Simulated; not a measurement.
# The copper atom (doublet): density functionals in def2-QZVPP

What do functionals of several rungs give for the copper atom (doublet)?

Method: def2-QZVPP, all electrons in the functionals, frozen cores in the correlation of double hybrids and RPA; program: unnamed code, Gaussian basis.

The runs, in order: SPW92, PBE, BLYP, revPBE, r2SCAN, B97M-V, PBE0, B3LYP, r2SCANh, r2SCAN0, BHLYP, CAM-B3LYP, wB97X-V, wB97M-V, HSE06, B2PLYP, PBE-QIDH.

### Step 1. The atom

A free atom, in its lowest state of this spin that the program finds.

1 atom, charge 0, spin multiplicity 2.

No dispersion term is added; B97M-V, wB97X-V, wB97M-V hold VV10 nonlocal correlation. B3LYP takes the VWN-RPA correlation. HSE06 is the plane-wave form.

### Step 2. SPW92 (unrestricted)

in.yaml reads:

```yaml
crystal:
  periodic: [false, false, false]
  atoms:
    - {symbol: Cu, position_ang: [0.000000, 0.000000, 0.000000]}
basis:
  gaussian: {orbitals: "def2-QZVPP.json"}
magnetization: {spin_polarized: true, initial_magnetization: 1}
hamiltonian: {xc: {name: SPW92}}
```

The run is started by

```
$ dft run in.yaml --threads 1 --pin off --events-out ev --progress --plain --max-ram 2611MiB
```

Log:

```text
Functional definition: SPW92
  name "SPW92"
  cite "Dirac, Proc. Camb. Phil. Soc. 26, 376 (1930) doi:10.1017/S0305004100016108"
  cite "Slater, Phys. Rev. 81, 385 (1951) doi:10.1103/PhysRev.81.385"
  cite "Perdew & Wang, Phys. Rev. B 45, 13244 (1992) doi:10.1103/PhysRevB.45.13244"
  exchange = slater_x
  correlation = pw_c
556 factors; their error is unknown
mean field evaluation 1: about -44563.1788 eV, gradient 3.8e1 eV
mean field evaluation 2: about -43896.1400 eV, gradient 3.7e2 eV
mean field evaluation 4: about -44565.6031 eV, gradient 1.1e1 eV
mean field evaluation 8: about -44565.8332 eV, gradient 4.8e-2 eV
mean field evaluation 16: about -44563.9642 eV, gradient 1.2e1 eV
mean field evaluation 32: about -44563.9642 eV, gradient 1.2e1 eV
mean field -44565.83324166 eV, -1637.7641638241 hartree, gradient 1.3e-5 eV, S^2 0.751675; 3 other end points of the search recorded, 0 dependent functions left out
reference -44565.83327303 eV, -1637.7641649772 hartree; 15, 14 occupied and 85, 86 virtual orbitals, 556 factors
Total energy: -44565.83327303 eV, -1637.7641649772 hartree
```

It took 2 s on 1 thread of Intel Xeon, shared host.

From the report: ⟨S²⟩ of the determinant 0.752 (pure doublet: 0.75).

### Step 3. PBE (unrestricted)

in.yaml, as its differences from that of step 2:

```diff
@@ -7,2 +7,3 @@
 magnetization: {spin_polarized: true, initial_magnetization: 1}
-hamiltonian: {xc: {name: SPW92}}
+hamiltonian: {xc: {name: PBE}}
+output: {orbitals: {seedname: orbitals}}
```

Launched as before.

Log:

```text
Functional definition: PBE
  name "PBE"
  cite "Perdew, Burke & Ernzerhof, Phys. Rev. Lett. 77, 3865 (1996) doi:10.1103/PhysRevLett.77.3865"
  parent pbe
  parameter kappa = 0.804
  parameter beta = 0.06672455060314922
  exchange = pbe_x(kappa = kappa, mu = beta*pi^2/3)
  correlation = pbe_c(beta = beta)
556 factors; their error is unknown
mean field evaluation 1: about -44631.5370 eV, gradient 4.1e1 eV
mean field evaluation 2: about -43840.9601 eV, gradient 3.5e2 eV
mean field evaluation 4: about -44633.9920 eV, gradient 1.6e1 eV
mean field evaluation 8: about -44634.5055 eV, gradient 7.6e-2 eV
mean field evaluation 16: about -44632.7183 eV, gradient 9.0e0 eV
mean field evaluation 32: about -44634.0219 eV, gradient 2.7e0 eV
mean field -44634.50548983 eV, -1640.2878223969 hartree, gradient 3.6e-5 eV, S^2 0.752408; 3 other end points of the search recorded, 0 dependent functions left out
reference -44634.50553018 eV, -1640.2878238798 hartree; 15, 14 occupied and 85, 86 virtual orbitals, 556 factors
Total energy: -44634.50553018 eV, -1640.2878238798 hartree
```

It took 4.1 s on 1 thread of Intel Xeon, shared host.

From the report: ⟨S²⟩ of the determinant 0.752 (pure doublet: 0.75).

### Step 4. BLYP (unrestricted)

in.yaml, as its differences from that of step 3:

```diff
@@ -7,3 +7,2 @@
 magnetization: {spin_polarized: true, initial_magnetization: 1}
-hamiltonian: {xc: {name: PBE}}
-output: {orbitals: {seedname: orbitals}}
+hamiltonian: {xc: {name: BLYP}}
```

Same command.

Log:

```text
Functional definition: BLYP
  name "BLYP"
  cite "Becke, Phys. Rev. A 38, 3098 (1988) doi:10.1103/PhysRevA.38.3098"
  cite "Lee, Yang & Parr, Phys. Rev. B 37, 785 (1988) doi:10.1103/PhysRevB.37.785"
  parameter beta = 0.0042
  parameter a = 0.04918
  parameter b = 0.132
  parameter c = 0.2533
  parameter d = 0.349
  exchange = b88_x(beta = beta)
  correlation = lyp_c(a = a, b = b, c = c, d = d)
556 factors; their error is unknown
mean field evaluation 1: about -44641.1620 eV, gradient 3.9e1 eV
mean field evaluation 2: about -43855.4900 eV, gradient 3.5e2 eV
mean field evaluation 4: about -44634.3164 eV, gradient 6.4e1 eV
mean field evaluation 8: about -44643.9610 eV, gradient 6.3e-2 eV
mean field evaluation 16: about -44637.6107 eV, gradient 4.8e1 eV
mean field evaluation 32: about -44643.5913 eV, gradient 2.3e0 eV
mean field -44643.95705142 eV, -1640.6351608789 hartree, gradient 5.8e-6 eV, S^2 0.751149; 3 other end points of the search recorded, 0 dependent functions left out
reference -44643.95726766 eV, -1640.6351688252 hartree; 15, 14 occupied and 85, 86 virtual orbitals, 556 factors
Total energy: -44643.95726766 eV, -1640.6351688252 hartree
```

It took 3.7 s on 1 thread of Intel Xeon, shared host.

From the report: ⟨S²⟩ of the determinant 0.751 (pure doublet: 0.75).

### Step 5. revPBE (unrestricted)

in.yaml, as its differences from that of step 4:

```diff
@@ -7,2 +7,2 @@
 magnetization: {spin_polarized: true, initial_magnetization: 1}
-hamiltonian: {xc: {name: BLYP}}
+hamiltonian: {xc: {name: revPBE}}
```

Launched as before.

Log:

```text
Functional definition: revPBE
  name "revPBE"
  cite "Zhang & Yang, Phys. Rev. Lett. 80, 890 (1998) doi:10.1103/PhysRevLett.80.890"
  cite "Perdew, Burke & Ernzerhof, Phys. Rev. Lett. 77, 3865 (1996) doi:10.1103/PhysRevLett.77.3865"
  parameter kappa = 1.245
  parameter beta = 0.06672455060314922
  exchange = pbe_x(kappa = kappa, mu = beta*pi^2/3)
  correlation = pbe_c(beta = beta)
556 factors; their error is unknown
mean field evaluation 1: about -44635.4809 eV, gradient 4.2e1 eV
mean field evaluation 2: about -43835.0338 eV, gradient 3.6e2 eV
mean field evaluation 4: about -44637.9779 eV, gradient 1.7e1 eV
mean field evaluation 8: about -44638.5457 eV, gradient 7.5e-2 eV
mean field evaluation 16: about -44636.7644 eV, gradient 8.6e0 eV
mean field evaluation 32: about -44638.0673 eV, gradient 2.7e0 eV
mean field -44638.54567187 eV, -1640.4362963481 hartree, gradient 4.2e-5 eV, S^2 0.752765; 3 other end points of the search recorded, 0 dependent functions left out
reference -44638.54572164 eV, -1640.4362981773 hartree; 15, 14 occupied and 85, 86 virtual orbitals, 556 factors
Total energy: -44638.54572164 eV, -1640.4362981773 hartree
```

Run time: 3.8 s. Hardware: 1 thread of Intel Xeon, shared host.

From the report: ⟨S²⟩ of the determinant 0.753 (pure doublet: 0.75).

### Step 6. r2SCAN (unrestricted)

in.yaml, as its differences from that of step 5:

```diff
@@ -7,2 +7,2 @@
 magnetization: {spin_polarized: true, initial_magnetization: 1}
-hamiltonian: {xc: {name: revPBE}}
+hamiltonian: {xc: {name: r2SCAN}}
```

Launched as before.

Log (excerpt; [...] marks lines left out):

```text
Functional definition: r2SCAN
  name "r2SCAN"
  cite "Furness, Kaplan, Ning, Perdew & Sun, J. Phys. Chem. Lett. 11, 8208 (2020) doi:10.1021/acs.jpclett.0c02405"
  cite "Furness, Kaplan, Ning, Perdew & Sun, J. Phys. Chem. Lett. 11, 9248 (2020) doi:10.1021/acs.jpclett.0c03077"
  parent r2scan
[...]
556 factors; their error is unknown
[...]
mean field -44640.53102706 eV, -1640.5092568058 hartree, gradient 2.9e-5 eV, S^2 0.753944; 3 other end points of the search recorded, 0 dependent functions left out
reference -44640.53104716 eV, -1640.5092575444 hartree; 15, 14 occupied and 85, 86 virtual orbitals, 556 factors
Total energy: -44640.53104716 eV, -1640.5092575444 hartree
```

Run time: 6 s. Hardware: 1 thread of Intel Xeon, shared host.

From the report: ⟨S²⟩ of the determinant 0.754 (pure doublet: 0.75).

### Step 7. B97M-V (unrestricted)

in.yaml, as its differences from that of step 6:

```diff
@@ -7,2 +7,2 @@
 magnetization: {spin_polarized: true, initial_magnetization: 1}
-hamiltonian: {xc: {name: r2SCAN}}
+hamiltonian: {xc: {name: B97M-V}}
```

The command is unchanged.

Log (excerpt; [...] marks lines left out):

```text
Functional definition: B97M-V
  name "B97M-V"
  cite "Mardirossian & Head-Gordon, J. Chem. Phys. 142, 074111 (2015) doi:10.1063/1.4907719"
  cite "Becke, J. Chem. Phys. 107, 8554 (1997) doi:10.1063/1.475007"
  cite "Vydrov & Van Voorhis, J. Chem. Phys. 133, 244103 (2010) doi:10.1063/1.3521275"
  # Of w^i u^j: cxij and so on, Table III.
[...]
  gx(w, u) = cx00 + cx01*u + cx02*u^2 + (cx10 + cx11*u)*w
  gss(w, u) = css00 + css02*u^2 + css10*w + (css32*w^3 + css42*w^4)*u^2
  gos(w, u) = cos00 + cos01*u + cos03*u^3 + cos10*w + cos32*w^3*u^2
[...]
      + integral(e_c_pw_mod_opposite_spin*gos(b97_w_opposite, b97_u_opposite)) + vv10(b, c)
556 factors; their error is unknown
[...]
mean field -44631.72594463 eV, -1640.1856759946 hartree, gradient 4.8e-5 eV, S^2 0.752283; 3 other end points of the search recorded, 0 dependent functions left out
reference -44631.72599910 eV, -1640.1856779964 hartree; 15, 14 occupied and 85, 86 virtual orbitals, 556 factors
Total energy: -44631.72599910 eV, -1640.1856779964 hartree
```

Run time: 7.5 s. Hardware: 1 thread of Intel Xeon, shared host.

From the report: ⟨S²⟩ of the determinant 0.752 (pure doublet: 0.75).

### Step 8. PBE0 (unrestricted)

in.yaml, as its differences from that of step 7:

```diff
@@ -7,2 +7,3 @@
 magnetization: {spin_polarized: true, initial_magnetization: 1}
-hamiltonian: {xc: {name: B97M-V}}
+hamiltonian: {xc: {name: PBE0}}
+output: {orbitals: {seedname: orbitals}}
```

Same command.

Log:

```text
Functional definition: PBE0
  name "PBE0"
  cite "Adamo & Barone, J. Chem. Phys. 110, 6158 (1999) doi:10.1063/1.478522"
  cite "Perdew, Burke & Ernzerhof, Phys. Rev. Lett. 77, 3865 (1996) doi:10.1103/PhysRevLett.77.3865"
  parent pbe
  parameter a = 0.25
  parameter kappa = 0.804
  parameter beta = 0.06672455060314922
  exchange = (1 - a)*pbe_x(kappa = kappa, mu = beta*pi^2/3) + a*exact_x
  correlation = pbe_c(beta = beta)
650 factors; their error is unknown
mean field evaluation 1: about -44630.7167 eV, gradient 4.5e1 eV
mean field evaluation 2: about -44091.9737 eV, gradient 3.5e2 eV
mean field evaluation 4: about -44634.1510 eV, gradient 8.0e0 eV
mean field evaluation 8: about -44634.4543 eV, gradient 1.6e-1 eV
mean field evaluation 16: about -44634.4543 eV, gradient 8.1e-6 eV
mean field -44634.45428599 eV, -1640.2859406906 hartree, gradient 4.6e-6 eV, S^2 0.752085; 0 other end points of the search recorded, 0 dependent functions left out
reference -44634.45431599 eV, -1640.2859417930 hartree; 15, 14 occupied and 85, 86 virtual orbitals, 650 factors
Total energy: -44634.45431599 eV, -1640.2859417930 hartree
```

Wall time 2.9 s (1 thread of Intel Xeon, shared host).

From the report: ⟨S²⟩ of the determinant 0.752 (pure doublet: 0.75).

### Step 9. B3LYP (unrestricted)

in.yaml, as its differences from that of step 8:

```diff
@@ -7,3 +7,2 @@
 magnetization: {spin_polarized: true, initial_magnetization: 1}
-hamiltonian: {xc: {name: PBE0}}
-output: {orbitals: {seedname: orbitals}}
+hamiltonian: {xc: {name: B3LYP}}
```

Launched as before.

Log (excerpt; [...] marks lines left out):

```text
Functional definition: B3LYP
  name "B3LYP"
  cite "Stephens, Devlin, Chabalowski & Frisch, J. Phys. Chem. 98, 11623 (1994) doi:10.1021/j100096a001"
  cite "Becke, Phys. Rev. A 38, 3098 (1988) doi:10.1103/PhysRevA.38.3098"
  cite "Lee, Yang & Parr, Phys. Rev. B 37, 785 (1988) doi:10.1103/PhysRevB.37.785"
  cite "Vosko, Wilk & Nusair, Can. J. Phys. 58, 1200 (1980) doi:10.1139/p80-159"
[...]
628 factors; their error is unknown
[...]
mean field -44642.58968306 eV, -1640.5849110183 hartree, gradient 1.8e-6 eV, S^2 0.750944; 2 other end points of the search recorded, 0 dependent functions left out
reference -44642.58984605 eV, -1640.5849170083 hartree; 15, 14 occupied and 85, 86 virtual orbitals, 628 factors
Total energy: -44642.58984605 eV, -1640.5849170083 hartree
```

Wall time 3 s (1 thread of Intel Xeon, shared host).

From the report: ⟨S²⟩ of the determinant 0.751 (pure doublet: 0.75).

### Step 10. r2SCANh (unrestricted)

in.yaml, as its differences from that of step 9:

```diff
@@ -7,2 +7,2 @@
 magnetization: {spin_polarized: true, initial_magnetization: 1}
-hamiltonian: {xc: {name: B3LYP}}
+hamiltonian: {xc: {name: r2SCANh}}
```

Launched as before.

Log (excerpt; [...] marks lines left out):

```text
Functional definition: r2SCANh
  name "r2SCANh"
  cite "Bursch, Neugebauer, Ehlert & Grimme, J. Chem. Phys. 156, 134105 (2022) doi:10.1063/5.0086040"
  cite "Furness, Kaplan, Ning, Perdew & Sun, J. Phys. Chem. Lett. 11, 8208 (2020) doi:10.1021/acs.jpclett.0c02405"
  cite "Furness, Kaplan, Ning, Perdew & Sun, J. Phys. Chem. Lett. 11, 9248 (2020) doi:10.1021/acs.jpclett.0c03077"
  parent r2scan
[...]
556 factors; their error is unknown
[...]
mean field -44639.99391188 eV, -1640.4895181870 hartree, gradient 8.7e-5 eV, S^2 0.753447; 2 other end points of the search recorded, 0 dependent functions left out
reference -44639.99393002 eV, -1640.4895188534 hartree; 15, 14 occupied and 85, 86 virtual orbitals, 556 factors
Total energy: -44639.99393002 eV, -1640.4895188534 hartree
```

Run time: 4.8 s. Hardware: 1 thread of Intel Xeon, shared host.

From the report: ⟨S²⟩ of the determinant 0.753 (pure doublet: 0.75).

[end of part 1 of 2]
